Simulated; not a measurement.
# AsH₃− (doublet): from Hartree-Fock to the top rungs, aug-cc-pVDZ, part 2 of 2

Gaussian basis; aug-cc-pVDZ, core rule «outside noble gas», up to 14 orbitals frozen. The steps go on from the part before.

### Step 6. CISD as a restricted active space (open shells left free, so some higher excitations enter)

File in.yaml:

```yaml
crystal:
  periodic: [false, false, false]
  atoms:
    - {symbol: As, position_ang: [0.000876, 0.001210, -0.032186]}
    - {symbol: H, position_ang: [1.290149, -0.018626, 0.833597]}
    - {symbol: H, position_ang: [-0.688608, 1.100075, 0.821809]}
    - {symbol: H, position_ang: [-0.666628, -1.171365, 0.737039]}
basis:
  gaussian: {orbitals: aug-cc-pVDZ}
total_charge: -1
magnetization: {spin_polarized: false, initial_magnetization: 1}
correlation: {active_space: {ras: {orbitals: [4, 1, 44], electrons: 9, max_holes: 2, max_particles: 2}, fixed_orbitals: true}}
```

The run is started by

```
$ dft run in.yaml --threads 1 --pin off --events-out ev --progress --plain --max-ram 2393MiB
```

The log of the run:

```text
Functional definition: HF
  name "HF"
  cite "Fock, Z. Phys. 61, 126 (1930) doi:10.1007/BF01340294"
  parent pbe
  exchange = exact_x
  correlation = 0
675 factors; integrals over basis functions are off by at most 9.0e-4 eV
mean field evaluation 1: about -60839.4124 eV, gradient 1.7e1 eV
mean field evaluation 2: about -60839.4137 eV, gradient 1.7e1 eV
mean field evaluation 4: about -60840.9795 eV, gradient 1.5e0 eV
mean field evaluation 8: about -60840.9992 eV, gradient 5.8e-4 eV
mean field evaluation 16: about -60840.9117 eV, gradient 1.5e0 eV
a density is far from that of the atoms, so the factors are made again for it
682 factors; integrals over basis functions are off by at most 9.0e-4 eV
mean field evaluation 32: about -60840.9790 eV, gradient 1.5e0 eV
mean field -60840.99915984 eV, -2235.8654796136 hartree, gradient 2.7e-6 eV, S^2 0.750000; 5 other end points of the search recorded, 0 dependent functions left out
reference -60840.99915984 eV, -2235.8654796136 hartree; 19, 18 occupied and 44, 45 virtual orbitals, 682 factors
state -60845.32711648 eV, -2236.0245290866 hartree
Total energy: -60845.32711648 eV, -2236.0245290866 hartree
```

Run time: 4.2 s. Hardware: 1 thread of Arm Neoverse V1, shared host.

From the report: 41,517 determinants.

### Step 7. CCSDT(Q) on ROHF

Edit in.yaml of step 6 so:

```diff
@@ -11,2 +11,2 @@
 magnetization: {spin_polarized: false, initial_magnetization: 1}
-correlation: {active_space: {ras: {orbitals: [4, 1, 44], electrons: 9, max_holes: 2, max_particles: 2}, fixed_orbitals: true}}
+correlation: {method: ccsdt_q, electrons: outside_noble_gas}
```

Launched as before.

The log of the run:

```text
Functional definition: HF
  name "HF"
  cite "Fock, Z. Phys. 61, 126 (1930) doi:10.1007/BF01340294"
  parent pbe
  exchange = exact_x
  correlation = 0
1104 factors; integrals over basis functions are off by at most 2.3e-7 eV
mean field evaluation 1: about -60839.4125 eV, gradient 1.7e1 eV
mean field evaluation 2: about -60839.4136 eV, gradient 1.7e1 eV
mean field evaluation 4: about -60840.9792 eV, gradient 1.5e0 eV
mean field evaluation 8: about -60840.9992 eV, gradient 5.8e-4 eV
mean field evaluation 16: about -60840.9976 eV, gradient 8.3e-2 eV
mean field evaluation 32: about -60840.9951 eV, gradient 3.7e-1 eV
mean field evaluation 64: about -60839.6650 eV, gradient 1.5e-4 eV
a density is far from that of the atoms, so the factors are made again for it
1154 factors; integrals over basis functions are off by at most 1.4e-7 eV
mean field evaluation 96: about -60840.9992 eV, gradient 6.6e-4 eV
mean field evaluation 128: about -60839.9317 eV, gradient 1.6e-4 eV
mean field evaluation 160: about -60839.6643 eV, gradient 3.7e-2 eV
mean field -60840.99922156 eV, -2235.8654818819 hartree, gradient 5.3e-6 eV, S^2 0.750000; 7 other end points of the search recorded, 0 dependent functions left out
mean field evaluation 192: about -60840.8411 eV, gradient 3.4e0 eV
determinant -60840.99922156 eV, -2235.8654818819 hartree, with singles and doubles -60845.62324168 eV, -2236.0354114871 hartree
determinant -60839.93166219 eV, -2235.8262497988 hartree, with singles and doubles -60844.45611953 eV, -2235.9925205391 hartree
determinant -60839.66498437 eV, -2235.8164495697 hartree, with singles and doubles -60844.31205575 eV, -2235.9872262927 hartree
14 core orbitals not correlated: weight in the atoms' cores, before any rotation towards them, 1.000 or more for the frozen orbitals, at most 0.000 for the correlated occupied ones
reference -60840.99922156 eV, -2235.8654818819 hartree; 5, 4 occupied and 44, 45 virtual orbitals, 1154 factors
second order -3.82145024 eV of doubles, -0.00300230 eV of singles
cycle   1  -4.38545622 eV  change   -5.6e-1 eV  update   8.1e-2
cycle   2  -4.74199568 eV  change   -3.6e-1 eV  update   3.5e-2
cycle   3  -4.80851508 eV  change   -6.7e-2 eV  update   1.7e-2
cycle   4  -4.79162612 eV  change    1.7e-2 eV  update   6.2e-3
cycle   5  -4.79159297 eV  change    3.3e-5 eV  update   1.7e-3
cycle   6  -4.79087078 eV  change    7.2e-4 eV  update   7.3e-4
cycle   7  -4.79054449 eV  change    3.3e-4 eV  update   2.5e-4
cycle   8  -4.79084320 eV  change   -3.0e-4 eV  update   1.0e-4
cycle   9  -4.79083748 eV  change    5.7e-6 eV  update   3.3e-5
cycle  10  -4.79079231 eV  change    4.5e-5 eV  update   1.2e-5
cycle  11  -4.79080485 eV  change   -1.3e-5 eV  update   4.8e-6
cycle  12  -4.79080890 eV  change   -4.0e-6 eV  update   2.0e-6
cycle  13  -4.79081189 eV  change   -3.0e-6 eV  update   5.9e-7
cycle  14  -4.79081162 eV  change    2.7e-7 eV  update   2.2e-7
perturbative correction -0.00655511 eV, -0.0002408959 hartree
Total energy: -60845.79658829 eV, -2236.0417818575 hartree
```

Wall time 54 s (1 thread of Arm Neoverse V1, shared host); peak memory 0.62 GiB.

From the report: correlation -4.7974 eV; T1 0.025; largest double amplitude 0.04.

### Step 8. CCSDT(Q) on UHF

Edit in.yaml of step 7 so:

```diff
@@ -10,3 +10,3 @@
 total_charge: -1
-magnetization: {spin_polarized: false, initial_magnetization: 1}
+magnetization: {spin_polarized: true, initial_magnetization: 1}
 correlation: {method: ccsdt_q, electrons: outside_noble_gas}
```

Same command.

The log of the run:

```text
Functional definition: HF
  name "HF"
  cite "Fock, Z. Phys. 61, 126 (1930) doi:10.1007/BF01340294"
  parent pbe
  exchange = exact_x
  correlation = 0
1104 factors; integrals over basis functions are off by at most 2.3e-7 eV
mean field evaluation 1: about -60839.3817 eV, gradient 1.2e1 eV
mean field evaluation 2: about -60839.3827 eV, gradient 1.2e1 eV
mean field evaluation 4: about -60840.9796 eV, gradient 1.2e0 eV
mean field evaluation 8: about -60841.0044 eV, gradient 1.7e-3 eV
mean field evaluation 16: about -60841.0025 eV, gradient 9.9e-2 eV
mean field evaluation 32: about -60840.8755 eV, gradient 2.9e0 eV
mean field evaluation 64: about -60839.7007 eV, gradient 3.0e-1 eV
mean field evaluation 96: about -60839.6811 eV, gradient 1.0e-2 eV
a density is far from that of the atoms, so the factors are made again for it
1154 factors; integrals over basis functions are off by at most 1.4e-7 eV
mean field evaluation 128: about -60841.0044 eV, gradient 1.7e-3 eV
mean field evaluation 160: about -60839.9213 eV, gradient 1.6e-1 eV
mean field evaluation 192: about -60839.6530 eV, gradient 8.8e-1 eV
mean field -60841.00440406 eV, -2235.8656723353 hartree, gradient 5.6e-6 eV, S^2 0.751210; 8 other end points of the search recorded, 0 dependent functions left out
determinant -60841.00440406 eV, -2235.8656723353 hartree, with singles and doubles -60845.62264853 eV, -2236.0353896890 hartree
determinant -60839.93529698 eV, -2235.8263833749 hartree, with singles and doubles -60844.45921946 eV, -2235.9926344596 hartree
determinant -60839.68123459 eV, -2235.8170467541 hartree, with singles and doubles -60844.31048029 eV, -2235.9871683956 hartree
determinant -60839.68107353 eV, -2235.8170408354 hartree, with singles and doubles -60844.30971012 eV, -2235.9871400927 hartree
14 core orbitals not correlated: weight in the atoms' cores, before any rotation towards them, 1.000 or more for the frozen orbitals, at most 0.000 for the correlated occupied ones
reference -60841.00440406 eV, -2235.8656723353 hartree; 5, 4 occupied and 44, 45 virtual orbitals, 1154 factors
second order -3.82182681 eV of doubles, -0.00000000 eV of singles
cycle   1  -4.38199609 eV  change   -5.6e-1 eV  update   8.0e-2
cycle   2  -4.73657940 eV  change   -3.5e-1 eV  update   3.4e-2
cycle   3  -4.80258558 eV  change   -6.6e-2 eV  update   1.6e-2
cycle   4  -4.78649815 eV  change    1.6e-2 eV  update   6.1e-3
cycle   5  -4.78645802 eV  change    4.0e-5 eV  update   1.7e-3
cycle   6  -4.78572109 eV  change    7.4e-4 eV  update   7.3e-4
cycle   7  -4.78539382 eV  change    3.3e-4 eV  update   2.4e-4
cycle   8  -4.78568842 eV  change   -2.9e-4 eV  update   1.0e-4
cycle   9  -4.78568114 eV  change    7.3e-6 eV  update   3.4e-5
cycle  10  -4.78563562 eV  change    4.6e-5 eV  update   1.3e-5
cycle  11  -4.78564823 eV  change   -1.3e-5 eV  update   4.8e-6
cycle  12  -4.78565256 eV  change   -4.3e-6 eV  update   2.0e-6
cycle  13  -4.78565565 eV  change   -3.1e-6 eV  update   6.1e-7
cycle  14  -4.78565537 eV  change    2.7e-7 eV  update   2.3e-7
perturbative correction -0.00687552 eV, -0.0002526707 hartree
Total energy: -60845.79693496 eV, -2236.0417945972 hartree
```

Run time: 51 s. Hardware: 1 thread of Arm Neoverse V1, shared host; peak memory 0.51 GiB.

From the report: ⟨S²⟩ of the determinant 0.751 (pure doublet: 0.75); correlation -4.7925 eV; T1 0.024; largest double amplitude 0.04.

### Step 9. All levels against the top one

The yardstick is UCCSDT(Q), where the cluster series has nearly closed. Rows without a time are mean-field rows or come out of runs for another level: lower rungs of the coupled-cluster runs, or the Hartree-Fock search. The times of RCCSD(T), UCCSD(T) include forces.

Differences are taken before rounding.

| method | energy from the lowest ROHF (meV) | from UCCSDT(Q) (meV) | time |
| --- | --- | --- | --- |
| ROHF | 0.0 | +4797.8 |  |
| UHF | -5.2 | +4792.6 |  |
| RMP2 | -3824.4 | +973.3 |  |
| UMP2 | -3827.0 | +970.8 |  |
| CISD | -4328.0 | +469.8 | 4.2 s |
| RCCSD | -4619.1 | +178.6 |  |
| UCCSD | -4619.3 | +178.5 |  |
| RCCSD(T) | -4767.3 | +30.5 | 13 s |
| UCCSD(T) | -4767.4 | +30.4 | 16 s |
| BCCD(T) | -4768.2 | +29.6 | 9 s |
| RCCSDT | -4790.9 | +6.9 |  |
| UCCSDT | -4790.9 | +6.9 |  |
| RCCSDT(Q) | -4797.4 | +0.3 | 54 s |
| UCCSDT(Q) | -4797.8 | 0 | 51 s |

Among the levels timed on like hardware and quicker than the yardstick, those that no quicker one beats, quickest first: CISD (4.2 s, +469.8 meV); BCCD(T) (9 s, +29.6 meV).

### Step 10. Results

This closing draws on all 2 parts.

| quantity | value |
| --- | --- |
| UCCSDT(Q) from the ROHF energy | -4.7978 eV |
| RMP2 from UCCSDT(Q) | +973.3 meV |
| UMP2 from UCCSDT(Q) | +970.8 meV |
| RCCSD from UCCSDT(Q) | +178.6 meV |
| RCCSD(T) from UCCSDT(Q) | +30.5 meV |
| UCCSD(T) from UCCSDT(Q) | +30.4 meV |
| RCCSDT(Q) from UCCSDT(Q) | +0.3 meV |
| levels within 1 kcal/mol (43 meV) | RCCSD(T), UCCSD(T), BCCD(T), RCCSDT, UCCSDT, RCCSDT(Q) |
| T1 diagnostic | 0.025 |

What this shows: RCCSD(T) misses by +30.5 meV, 0.6 % of the correlation energy. These misses are within one basis, not against nature; the frozen cores of restricted and unrestricted runs differ, which can shift their rows. The highest orbital lies above zero: the basis alone holds the extra electron.

With open shells the CI space here admits some higher excitations, so it is larger than plain CISD.

For cost: BCCD(T) gets within 29.6 meV in 9 s, where UCCSDT(Q) took 51 s; the quickest level in the cost chart, CISD, takes 4.2 s and misses by 469.8 meV.
